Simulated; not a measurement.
# Al3Cu: altered inputs and their outcomes, part 2 of 2

Aim, for Al3Cu: alter the input in ways that users do by mistake, and trace each outcome to its cause.

DFT r2SCAN, scalar-relativistic, plane waves, PAW. The steps go on from the part before.

The input of step 2, to which the differences refer:

```yaml
crystal:
  lattice:
    - [2.7784054294, 0.0, 0.0]
    - [0.0, 2.7784054294, 0.0]
    - [0.0, 0.0, 7.51340341]
  atoms:
    - { symbol: Al, position: [0.0, 0.0, 0.5] }
    - { symbol: Al, position: [0.5, 0.5, 0.22611551] }
    - { symbol: Al, position: [0.5, 0.5, 0.77388449] }
    - { symbol: Cu, position: [0.0, 0.0, 0.0] }
basis:
  ecutwfc: 500
kpoints:
  mp_grid: { grid: [16, 16, 6] }
hamiltonian:
  xc: r2scan
scf:
  occupations: { method: gaussian, width: 0.1 }
output:
  forces: true
  stress: true
  eigenvalues: true
  populations: true
  write_density: true
  write_potential: true
  elf: true
  volumetric_format: npy
```

### Step 5. Trial 3

input.yaml, as its differences from that of step 2:

```diff
@@ -13,3 +13,3 @@
 kpoints:
-  mp_grid: { grid: [16, 16, 6] }
+  mp_grid: { grid: [1, 1, 1] }
 hamiltonian:
@@ -22,6 +22 @@
   eigenvalues: true
-  populations: true
-  write_density: true
-  write_potential: true
-  elf: true
-  volumetric_format: npy
```

Run with:

```sh
dft run input.yaml --threads 1 --pin off --max-ram 2560MiB --backend cpu --events-out ev --progress --plain --runs-dir out
```

What it wrote:

```text
Warning: RAYON_NUM_THREADS=1 ignored (pool sized by the plan → 1); use --threads N
Engine: dft, aarch64-unknown-linux-gnu
Pseudopotentials: kind: paw
Pseudopotential: Al, paw, valence charge 3, recommended cutoff 500 eV (meta_gga), Al.paw
Pseudopotential: Cu, paw, valence charge 19, recommended cutoff 500 eV (meta_gga), Cu.paw
Functional definition: r2SCAN
  parameter k0 = 0.174
  parameter k1 = 0.065
  parameter a1 = 4.9479
  exchange = r2scan_x(k0 = k0, k1 = k1, a1 = a1)
  correlation = r2scan_c
Crystal: 4 atoms, lattice volume = 58.000 Å³
Basis set: ecut = 500 eV, 1459 PW (Γ), exchange–correlation on 96×96×240 points (64 copies of the dense FFT grid, shifted against one another)
Bands: 18, of which v1, the nominal top of the filled ones, is band 14 counted from 1 (13 counted from 0)
Symmetry: 16 space group operations
Space group: P4/mmm (ITA 123), of the structure as read, at distance tolerance 3.9e-5 Å
k-points: 1
Non-local potential: Al, projectors of the file, l = 0: 2, l = 1: 2, l = 2: 1
Non-local potential: Cu, projectors of the file, l = 0: 3, l = 1: 2, l = 2: 3, l = 3: 1
PAW form: soft (Blöchl's): semilocal exchange-correlation on the pseudo side does not see the compensation charge
PAW frozen core: Al, regenerated for the run's functional (the file was generated under x = pbe(κ = 0.804, μ = 0.2195149727645171), c = pbe(β = 0.06672455060314922))
PAW frozen core: Cu, regenerated for the run's functional (the file was generated under x = pbe(κ = 0.804, μ = 0.2195149727645171), c = pbe(β = 0.06672455060314922))
PAW one-centre angular grid: Al, 302 points (default); XC on 160 Gauss nodes
PAW one-centre angular grid: Cu, 590 points (default); XC on 160 Gauss nodes
Initial density: superposition of atomic densities (neutral atoms: chi_scale 0, normalization atom), corrected by the library's trained network
Initial wavefunctions: pseudopotential atomic-orbital guess
Functional: x = r2scan, c = r2scan; τ floored in thin density (d = 2e-4 eV/Å³)
SCF iter   1: F=—  HF=-8266.080880 eV  |F-HF|=—  |Δ(HF+E_count)|=         —  Δρ=7.80e-2  dr2=4.75e0  dr2_τ=1.88e-2  ethr=1.77e-3  ⟨swp⟩=8.0  Hψ=112  notcnv=0
preconditioner: auto → none  [insulator: Δε(μ)=5.870 eV  Ē_g=12.588 eV  σ=0.100 eV  W_gap=1.00  n_scr=16 (ndim 8)  ℏωp=21.8 eV  f_vac=0.000  D(μ)=0.00/eV (n_scr^D=0)  ε∞_Penn≈4.0]
SCF iter   2: F=—  HF=-8265.866740 eV  |F-HF|=—  |Δ(HF+E_count)|=   2.14e-1  Δρ=1.13e-1  dr2=5.09e0  dr2_τ=2.63e-2  ethr=1.77e-3  ⟨swp⟩=3.0  Hψ=53  notcnv=0
SCF iter   3: F=—  HF=-8264.719872 eV  |F-HF|=—  |Δ(HF+E_count)|=    1.15e0  Δρ=1.58e-2  dr2=1.59e-1  dr2_τ=2.05e-3  ethr=1.77e-3  ⟨swp⟩=3.0  Hψ=45  notcnv=0
SCF iter   4: F=—  HF=-8264.691801 eV  |F-HF|=—  |Δ(HF+E_count)|=   2.81e-2  Δρ=4.43e-3  dr2=6.07e-3  dr2_τ=1.57e-4  ethr=5.69e-4  ⟨swp⟩=3.0  Hψ=35  notcnv=0
SCF iter   5: F=—  HF=-8264.692476 eV  |F-HF|=—  |Δ(HF+E_count)|=   6.75e-4  Δρ=1.58e-3  dr2=8.96e-4  dr2_τ=1.31e-5  ethr=2.17e-5  ⟨swp⟩=2.0  Hψ=34  notcnv=0
SCF iter   6: F=—  HF=-8264.692613 eV  |F-HF|=—  |Δ(HF+E_count)|=   1.37e-4  Δρ=1.06e-4  dr2=4.24e-6  dr2_τ=2.03e-7  ethr=3.20e-6  ⟨swp⟩=2.0  Hψ=25  notcnv=0
SCF iter   7: F=—  HF=-8264.692572 eV  |F-HF|=—  |Δ(HF+E_count)|=   4.14e-5  Δρ=3.09e-5  dr2=3.18e-7  dr2_τ=5.33e-9  ethr=1.51e-8  ⟨swp⟩=2.0  Hψ=28  notcnv=0
SCF iter   8: F=-8264.692572 eV  HF=-8264.692572 eV  |F-HF|=2.86e-10  |Δ(HF+E_count)|=   7.30e-8  Δρ=2.01e-6  dr2=1.98e-9  dr2_τ=8.54e-11  ethr=3.57e-10  ⟨swp⟩=5.0  Hψ=83  notcnv=0
SCF 1 converged in 8 iterations: F = -8264.692572 eV  dr2 = 1.98e-9
SCF converged after 8 iterations
Free energy (F): -8264.692572 eV
Harris-Foulkes:  -8264.692572 eV  (|F-HF|=2.86e-10)
Internal energy: -8264.692572 eV  (E = F + TS)
E sigma→0 (E₀):  -8264.692572 eV
Fermi energy:    13.884220 eV
--- Per-component energies (eV) ---
  E_band       = -421.608478
  E_kinetic    = 362.084467
  E_local      = -7548.051267  (includes V_loc(G=0)·N_el)
  E_nonlocal   = 431.267689
  E_hartree    = 3525.838566
  E_xc         = -196.816828
  E_vxc        = -222.175041  (∫ρ·V_xc dr)
  E_paw        = -3101.382034  (= ΣΔE_a)
  E_vpaw       = -509.384030  (= ΣTr[D̂ρ^β])
  E_aug_tail   = 0.000146  (compensation charges beyond the density's cutoff)
  E_vtau       = 12.970255  (kinetic-family band-sum trace: ∫τ·v_τ [+ j·A + Jᵃ·Aᵃ] dr)
  E_ewald      = -1737.151879
  E_core_change = -0.481432  (= ΣΔE_core)
  E_smearing   = -0.000000  (= −TS)
  E_closure    = -0.000000  (closes the sum)
  Σ components = -8264.692572   (vs F -8264.692572, Δ=0.00e0)
--- Forces (eV/Å), atoms counted from 1 ---
  atom   1  Al    -0.00000000     0.00000000     0.00000000
  atom   2  Al     0.00000000    -0.00000000    -5.05524626
  atom   3  Al     0.00000000     0.00000000     5.05524626
  atom   4  Cu     0.00000000     0.00000000     0.00000000
  max |Σ_I F_I| component: 7.75e-26 eV/Å
--- Stress (GPa, compression-positive) ---
     -109.633480       0.000000       0.000000
        0.000000    -109.633480       0.000000
        0.000000       0.000000     176.696964
  P = ⅓ Tr σ = -14.1900 GPa (-141.900 kbar)
--- Band table (eV) ---
  k-point 0: bands = ["-103.2144", "-59.0692", "-59.0692", "-59.0620", "-2.3032", "0.6104", "2.1272", "8.4367", "8.6204", "9.1426", "10.1936", "10.1936", "10.6687", "11.9207", "15.8478", "16.5805", "16.5805", "18.4747"]
```

It took 2.3 s on 1 thread of Arm Neoverse V1, shared host; peak memory 0.41 GiB.

Cause: The run ends without an error, yet its numbers are not those of the crystal and state that were meant. The fault is one k-point for a metal. One point can't sample a Fermi surface. It gives an energy at zero smearing 2.97 eV per atom below the sound run's, a pressure of -14.2 GPa against 0.5, a largest force of 5.06 eV/Å against 0.15 and a gap of 3.93 eV where the sound run has none. The cure is a converged mesh.

### Step 6. Trial 4: the input is changed

input.yaml, as its differences from that of step 2:

```diff
@@ -18,2 +18,3 @@
   occupations: { method: gaussian, width: 0.1 }
+  n_extra_bands: 0
 output:
@@ -22,6 +23 @@
   eigenvalues: true
-  populations: true
-  write_density: true
-  write_potential: true
-  elf: true
-  volumetric_format: npy
```

Run with:

```sh
dft run input.yaml --threads 1 --pin off --max-ram 2560MiB --backend cpu --events-out ev --progress --plain --runs-dir out
```

What it wrote:

```text
Error: inconsistent input (scf.n_extra_bands, scf.occupations.method): n_bands = 14 leaves no empty band above the 14 bands per channel that the deck's 28 electrons occupy, and the occupations search for the Fermi level (a smearing at a finite width, or tetrahedra): a level found among occupied bands alone can fill a metal as an insulator; raise scf.n_extra_bands until at least 15 bands are solved (omitted, it auto-derives to 18) (see scf.n_extra_bands in the input reference)
```

Run time: 0.17 s. Hardware: 1 thread of Arm Neoverse V1, shared host; peak memory 0.075 GiB.

What went wrong: The program refused the input before any cycle. The fault is no empty bands beside a smearing. A smearing spreads electrons over states above the Fermi level, and these must be among the bands solved. The cure is more bands, as the default count gives.

### Step 7. Results

This closing draws on all 2 parts.

| quantity | value |
| --- | --- |
| trial 1 | an unconverged density accepted at the iteration limit: not converged |
| trial 2 | fixed occupations on a metal: converged, wrong result |
| trial 3 | one k-point for a metal: converged, wrong result |
| trial 4 | no empty bands beside a smearing: refused |

Of the 4 altered inputs in this session: 1 refused, 1 not converged or ended by an error and 2 finished with a wrong result. Those that finish are the dangerous kind: their numbers look like results, and only the log's warnings or a comparison with a sound run give them away.
